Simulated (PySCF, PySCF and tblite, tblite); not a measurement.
# C₇H₈FN: conformers and averaged spectra, part 2 of 2

PySCF and tblite. Atoms count from 0. Earlier steps stand in the parts before.

## 9. Couplings, conformer 1: B3LYP/pcJ-1+pcSseg-1

What the job is given:

```
{"job": {"xc": "B3LYP", "basis": {"default": "pcSseg-1", "H": "pcJ-1", "F": "pcJ-1"}, "nuclei": ["H", "F", "P", "Si", "B"], "kind": "j"}, "charge": 0, "multiplicity": 1}
N     -2.692204    -0.149322     0.584137
C     -1.805225    -0.594200    -0.477567
C     -0.348769    -0.230371    -0.297544
C      0.150633     0.991160    -0.764914
C      1.471955     1.369732    -0.539041
C      2.303771     0.509054     0.166739
F      3.570497     0.861163     0.387279
C      1.846078    -0.713896     0.641810
C      0.521271    -1.072787     0.404825
H     -2.627642     0.862729     0.684371
H     -2.379122    -0.530913     1.475733
H     -1.898575    -1.688632    -0.569453
H     -2.170195    -0.176212    -1.430064
H     -0.507564     1.661907    -1.325769
H      1.869692     2.318212    -0.905317
H      2.531752    -1.368104     1.183902
H      0.156649    -2.037492     0.770961
```

Log:

```text
coarse grid: 14712 points
cycle   1  E = -425.9781844890  dE =  1.335e+00  |g| = 6.126e-01  |ddm| = 3.799e+00
cycle   2  E = -425.9284037997  dE =  4.978e-02  |g| = 8.140e-01  |ddm| = 1.232e+00
cycle   3  E = -426.0532417591  dE = -1.248e-01  |g| = 1.144e-01  |ddm| = 7.124e-01
cycle   4  E = -426.0559715859  dE = -2.730e-03  |g| = 5.309e-02  |ddm| = 1.538e-01
cycle   5  E = -426.0566712026  dE = -6.996e-04  |g| = 1.651e-02  |ddm| = 5.857e-02
cycle   6  E = -426.0567350476  dE = -6.384e-05  |g| = 4.251e-03  |ddm| = 1.971e-02
cycle   7  E = -426.0567392528  dE = -4.205e-06  |g| = 8.836e-04  |ddm| = 5.054e-03
final grid: 144032 points
cycle   8  E = -426.1280990609  dE = -7.239e-05  |g| = 7.817e-03  |ddm| = 3.147e-02
cycle   9  E = -426.1280867725  dE =  1.229e-05  |g| = 1.150e-02  |ddm| = 1.661e-02
cycle  10  E = -426.1281116316  dE = -2.486e-05  |g| = 1.170e-03  |ddm| = 1.075e-02
cycle  11  E = -426.1281118806  dE = -2.490e-07  |g| = 2.761e-04  |ddm| = 1.324e-03
cycle  12  E = -426.1281118903  dE = -9.650e-09  |g| = 1.800e-04  |ddm| = 3.663e-04
cycle  13  E = -426.1281118987  dE = -8.406e-09  |g| = 2.737e-05  |ddm| = 1.898e-04
cycle  14  E = -426.1281118989  dE = -1.849e-10  |g| = 8.491e-06  |ddm| = 3.221e-05
converged SCF energy = -426.1281118989

Indirect spin-spin couplings (Hz)
  i      j    bonds     total        FC       PSO       DSO        SD
  6 F    9 H    7     -0.230    -0.138     0.337    -0.485     0.056
  6 F   10 H    7     -0.229    -0.138     0.337    -0.485     0.057
  6 F   13 H    4      4.717     4.961     1.217    -1.331    -0.130
  6 F   14 H    3      8.677    12.297    -2.698    -0.075    -0.847
  6 F   15 H    3      8.713    12.336    -2.700    -0.074    -0.849
  6 F   16 H    4      4.715     4.959     1.218    -1.331    -0.130
  9 H   10 H    2    -11.358   -11.754     4.327    -3.930         -
  9 H   11 H    3     18.203    18.670     3.118    -3.585         -
  9 H   12 H    3      3.257     3.366     0.571    -0.681         -
  9 H   13 H    5      0.285     0.105    -1.067     1.247         -
  9 H   15 H    6     -0.204    -0.041     0.659    -0.822         -
 10 H   11 H    3      3.291     3.400     0.566    -0.675         -
 10 H   12 H    3     18.210    18.677     3.117    -3.585         -
 10 H   14 H    6     -0.204    -0.041     0.659    -0.822         -
 10 H   16 H    5      0.284     0.105    -1.061     1.240         -
 11 H   12 H    2    -16.064   -15.984     1.724    -1.803         -
 11 H   13 H    4     -0.319    -0.119     1.176    -1.376         -
 11 H   14 H    5      0.243     0.443     1.024    -1.224         -
 11 H   16 H    4     -0.236    -0.499    -1.423     1.686         -
 12 H   13 H    4     -0.235    -0.496    -1.418     1.679         -
 12 H   15 H    5      0.244     0.444     1.023    -1.223         -
 12 H   16 H    4     -0.322    -0.122     1.174    -1.373         -
 13 H   14 H    3      9.328     9.531     0.033    -0.236         -
 13 H   16 H    4      1.902     2.225     1.534    -1.857         -
 14 H   15 H    4      2.395     2.718     1.630    -1.954         -
 15 H   16 H    3      9.328     9.531     0.034    -0.237         -
```

Run time: 50 s. Hardware: 1 thread of Arm Neoverse V1, shared host; peak memory 1.1 GiB.

In short: HOMO -6.52 eV, LUMO -0.80 eV; dipole 0.32 D.

## 10. Couplings, conformer 2: B3LYP/pcJ-1+pcSseg-1

What the job is given:

```
{"job": {"xc": "B3LYP", "basis": {"default": "pcSseg-1", "H": "pcJ-1", "F": "pcJ-1"}, "nuclei": ["H", "F", "P", "Si", "B"], "kind": "j"}, "charge": 0, "multiplicity": 1}
N     -2.545138    -0.677328     0.463475
C     -1.807049     0.144553    -0.471225
C     -0.320396     0.109683    -0.208571
C      0.492098     1.195147    -0.551239
C      1.871067     1.154384    -0.358240
C      2.436381     0.011502     0.193567
F      3.756057    -0.037512     0.383793
C      1.655720    -1.078870     0.557124
C      0.279502    -1.022701     0.352253
H     -2.511476    -0.273533     1.397760
H     -3.524480    -0.738150     0.198250
H     -1.989038    -0.256516    -1.485255
H     -2.126677     1.207447    -0.511326
H      0.039020     2.095074    -0.977359
H      2.513154     1.996902    -0.621616
H      2.135016    -1.956624     0.994970
H     -0.360757    -1.861427     0.633729
```

Log:

```text
coarse grid: 14712 points
cycle   1  E = -425.9781051073  dE =  1.347e+00  |g| = 6.157e-01  |ddm| = 3.837e+00
cycle   2  E = -425.9233838354  dE =  5.472e-02  |g| = 8.259e-01  |ddm| = 1.331e+00
cycle   3  E = -426.0534007859  dE = -1.300e-01  |g| = 1.180e-01  |ddm| = 8.029e-01
cycle   4  E = -426.0563714814  dE = -2.971e-03  |g| = 5.547e-02  |ddm| = 1.600e-01
cycle   5  E = -426.0571536092  dE = -7.821e-04  |g| = 1.526e-02  |ddm| = 6.088e-02
cycle   6  E = -426.0572067853  dE = -5.318e-05  |g| = 3.832e-03  |ddm| = 1.879e-02
cycle   7  E = -426.0572101050  dE = -3.320e-06  |g| = 9.496e-04  |ddm| = 4.730e-03
final grid: 144032 points
cycle   8  E = -426.1286073711  dE = -7.191e-05  |g| = 8.215e-03  |ddm| = 3.612e-02
cycle   9  E = -426.1285932838  dE =  1.409e-05  |g| = 1.209e-02  |ddm| = 1.807e-02
cycle  10  E = -426.1286211577  dE = -2.787e-05  |g| = 1.139e-03  |ddm| = 1.159e-02
cycle  11  E = -426.1286213911  dE = -2.334e-07  |g| = 2.977e-04  |ddm| = 1.332e-03
cycle  12  E = -426.1286214034  dE = -1.234e-08  |g| = 1.830e-04  |ddm| = 4.035e-04
cycle  13  E = -426.1286214122  dE = -8.773e-09  |g| = 2.995e-05  |ddm| = 1.975e-04
cycle  14  E = -426.1286214124  dE = -2.025e-10  |g| = 1.090e-05  |ddm| = 3.771e-05
converged SCF energy = -426.1286214124

Indirect spin-spin couplings (Hz)
  i      j    bonds     total        FC       PSO       DSO        SD
  6 F    9 H    7     -0.175    -0.027     0.394    -0.551     0.009
  6 F   10 H    7     -0.220    -0.040     0.681    -0.837    -0.024
  6 F   11 H    6      2.639     2.907     0.517    -0.774    -0.012
  6 F   12 H    6      0.538     0.855     0.580    -0.826    -0.072
  6 F   13 H    4      4.642     4.916     1.200    -1.338    -0.135
  6 F   14 H    3      8.568    12.174    -2.680    -0.078    -0.847
  6 F   15 H    3      8.717    12.338    -2.699    -0.069    -0.852
  6 F   16 H    4      5.175     5.404     1.216    -1.312    -0.133
  9 H   10 H    2     -9.876   -10.214     4.668    -4.331         -
  9 H   11 H    3     17.547    18.008     3.144    -3.606         -
  9 H   12 H    3      4.269     4.462     0.475    -0.669         -
  9 H   14 H    6     -0.164    -0.027     0.612    -0.748         -
  9 H   16 H    5      0.220     0.136    -0.436     0.520         -
 10 H   11 H    3      4.165     4.252     0.322    -0.408         -
 10 H   12 H    3      0.871     1.115     0.787    -1.031         -
 10 H   16 H    5     -0.176    -0.049     1.017    -1.144         -
 11 H   12 H    2    -16.258   -16.246     1.707    -1.719         -
 11 H   13 H    4     -1.569    -1.536     0.112    -0.145         -
 11 H   14 H    5      0.480     0.635     0.762    -0.917         -
 11 H   15 H    5      0.452     0.616     0.787    -0.951         -
 11 H   16 H    4     -1.716    -1.648     0.130    -0.198         -
 12 H   13 H    4     -0.466    -0.779    -1.606     1.919         -
 12 H   15 H    5      0.522     0.731     1.057    -1.267         -
 12 H   16 H    4     -0.947    -0.706     1.372    -1.613         -
 13 H   14 H    3      9.378     9.583     0.051    -0.256         -
 13 H   16 H    4      1.843     2.163     1.528    -1.848         -
 14 H   15 H    4      2.401     2.725     1.630    -1.954         -
 15 H   16 H    3      9.752     9.931     0.066    -0.245         -
```

It took 50 s on 1 thread of Arm Neoverse V1, shared host; peak memory 1 GiB.

This run: HOMO -6.51 eV, LUMO -0.55 eV; dipole 2.88 D.

## 11. Boltzmann average: properties at WP04/pcSseg-1 in chloroform

What the job is given:

```
{"job": {"study": "conf", "smiles": "NCc1ccc(F)cc1", "search": {"seed": 5218, "n_embed": 90, "ff_keep": 18, "window": 3.0, "nmax": 8, "temps": [180, 230, 298.15, 330, 400], "t_ref": 298.15, "order": 0.001, "geom": true}, "level": {"nmr": {"xc": "WP04", "basis": "pcSseg-1", "solvent": "chloroform"}, "sp": {"xc": "CAM-B3LYP", "basis": "def2-SVPD", "solvent": "chloroform"}, "j": {"xc": "B3LYP", "basis": {"default": "pcSseg-1", "H": "pcJ-1", "F": "pcJ-1"}, "nuclei": ["H", "F", "P", "Si", "B"], "top": 4}}, "kind": "conf"}, "charge": 0, "multiplicity": 1}
N     -2.545138    -0.677328     0.463475
C     -1.807049     0.144553    -0.471225
C     -0.320396     0.109683    -0.208571
C      0.492098     1.195147    -0.551239
C      1.871067     1.154384    -0.358240
C      2.436381     0.011502     0.193567
F      3.756057    -0.037512     0.383793
C      1.655720    -1.078870     0.557124
C      0.279502    -1.022701     0.352253
H     -2.511476    -0.273533     1.397760
H     -3.524480    -0.738150     0.198250
H     -1.989038    -0.256516    -1.485255
H     -2.126677     1.207447    -0.511326
H      0.039020     2.095074    -0.977359
H      2.513154     1.996902    -0.621616
H      2.135016    -1.956624     0.994970
H     -0.360757    -1.861427     0.633729
```

Log:

```text
conformer  sym    E(xTB)   E(DFT)   G(298.15 K)  weight  dipole/D
    1     Cs      0.000    0.000    0.452   0.3180    0.415
    2     C1      1.079    0.143    0.000   0.6821    3.472

mean shielding (ppm) by class
class atoms           180 K      230 K   298.15 K      330 K      400 K
  0 N  0            210.413    210.314    210.272    210.269    210.279
  1 C  1            122.108      122.1    122.097    122.097    122.098
  2 C  2             25.656      25.64     25.634     25.633     25.635
  3 C  3,8           38.132     38.125     38.121     38.121     38.122
  4 C  4,7           51.753     51.748     51.746     51.746     51.746
  5 C  5              2.299      2.299      2.299      2.298      2.299
  6 F  6            301.797    301.793    301.791     301.79    301.791
  7 H  9,10          30.623     30.624     30.625     30.625     30.625
  8 H  11,12         27.824     27.826     27.827     27.827     27.827
  9 H  13,16         24.111     24.113     24.113     24.113     24.113
 10 H  14,15         24.556     24.556     24.556     24.556     24.556
```

Hardware: 1 thread of Arm Neoverse V1, shared host.

The search (ETKDG and KDG, MMFF94s, GFN2-xTB) embedded 90 structures, kept 2 distinct ones after the force field and 2 after xTB; 2 were carried on (window 3.0 kcal/mol at the search's own energies). Energies: CAM-B3LYP/def2-SVPD in chloroform with D3(BJ).

The conformers at 298 K:

```
no.  group  mirror pair  ΔE xTB  ΔE DFT    ΔG  weight (%)  μ (D)  H9–N0–C1–C2 (°)  N0–C1–C2–C3 (°)     A, B, C (GHz)
  1     Cs           no    0.00    0.00  0.45        31.8   0.41               58              -88  4.49, 0.93, 0.82
  2     C1          yes    1.08    0.14  0.00        68.2   3.47               69             -152  4.69, 0.94, 0.80
```

Energies in kcal/mol. ΔG holds xTB vibrations and rotation, symmetry numbers and mirror pairs.

Weights (%) by temperature:

```
no.  180 K  230 K  298 K  330 K  400 K
  2   68.9   68.4   68.2   68.2   68.2
  1   31.1   31.6   31.8   31.8   31.8
```

Other ways of weighting, at the same temperature:

```
                      scheme    2   1  mean μ (D)
             DFT free energy   68  32        2.50
DFT energy, symmetry counted   61  39        2.28
            DFT energy alone   44  56        1.76
xTB energy, symmetry counted   24  76        1.16
             xTB free energy   31  69        1.35
       lowest conformer only  100   0        3.47
               equal weights   50  50        1.94
```

Shifts against references run at the same level (¹⁹F CFCl3 180.0, ¹³C TMS 173.1, ¹H TMS 31.55, ¹⁵N NH3 249.6 ppm of shielding), by class of atoms, at 298 K:

```
   atoms                                              environment   no. 2   no. 1  average  measured
      C5                         aromatic carbon bearing fluorine   170.8   170.9    170.8         –
      C2                              substituted aromatic carbon   146.5   149.5    147.5         –
  C3, C8                                              aromatic CH   134.5   136.0    135.0         –
  C4, C7                                              aromatic CH   121.1   122.0    121.4         –
      C1                 sp3 CH2 bonded to N, on an aromatic ring    50.6    52.0     51.0         –
H13, H16                               hydrogen on an aromatic CH    7.55    7.18     7.43         –
H14, H15                               hydrogen on an aromatic CH    6.98    7.01     6.99         –
H11, H12  hydrogen on an sp3 CH2 bonded to N, on an aromatic ring    3.84    3.46     3.72         –
 H9, H10                            hydrogen on an amine nitrogen    0.99    0.79     0.92         –
      N0                                           amine nitrogen    33.2    52.5     39.4         –
      F6                                            aryl fluorine  -122.1  -121.2   -121.8    -116.7
```

Measured: G. Saielli, R. Bini, A. Bagno, Computational 19F NMR. 2. Organic compounds, RSC Adv. 2014, ESI (exp. from Berger-Braun-Kalinowski 1994 and Everett 1995).

Couplings (Hz, B3LYP/pcJ-1+pcSseg-1; one pair named for each class), from conformers that hold 100 % of the weight:

```
   pair  bonds  no. 2  no. 1  average
H11–H12      2  -16.3  -16.1    -16.2
 H9–H10      2   -9.9  -11.4    -10.3
H13–H14      3    9.6    9.3      9.5
 F6–H14      3    8.6    8.7      8.7
 H9–H11      3    6.7   10.7      8.0
 F6–H13      4    4.9    4.7      4.8
H14–H15      4    2.4    2.4      2.4
H13–H16      4    1.8    1.9      1.9
H11–H13      4   -1.2   -0.3     -0.9
```

Effective distances for nuclear Overhauser effects, ⟨r⁻⁶⟩^(−1/6) over all pairs of two classes (Å): H9···H11 2.52; H11···H13 2.80; H13···H14 2.81; H9···H13 3.30.

## 12. Summary of results

The summary covers parts 1 to 2.

```
                                         quantity                                                value
                                       conformers  2; the first in weight is no. 2 (C1), 68 % at 298 K
                          root-mean-square dipole                                               2.88 D
averaged ¹³C shifts (WP04/pcSseg-1 in chloroform)                 170.8, 147.5, 135.0, 121.4, 51.0 ppm
 averaged ¹H shifts (WP04/pcSseg-1 in chloroform)                           7.43, 6.99, 3.72, 0.92 ppm
averaged ¹⁹F shifts (WP04/pcSseg-1 in chloroform)                                           -121.8 ppm
```

**Reading.** Conformer 2 leads with 68 % at 298 K, and its share goes from 69 % at 180 K to 68 % at 400 K. It is not the lowest in DFT energy (no. 1 is): its mirror image counts too, which doubles its weight. Among conformers over 5 %, H11, H12 differ by 0.38 ppm, while the average moves by 0.00 ppm from 180 to 400 K. Against 1 measured ¹⁹F shift the average misses by 5.1 ppm, the leading conformer alone by 5.4 ppm. Vibration is missing from the shifts, so part of that gap is not the functional's. Among vicinal couplings, H9–H11 differs most between the conformers listed (6.7 for no. 2, 10.7 for no. 1; average 8.0 Hz). Protons on O, N, S or Se exchange and bind to solvent, so their values hold for the lone molecule only.
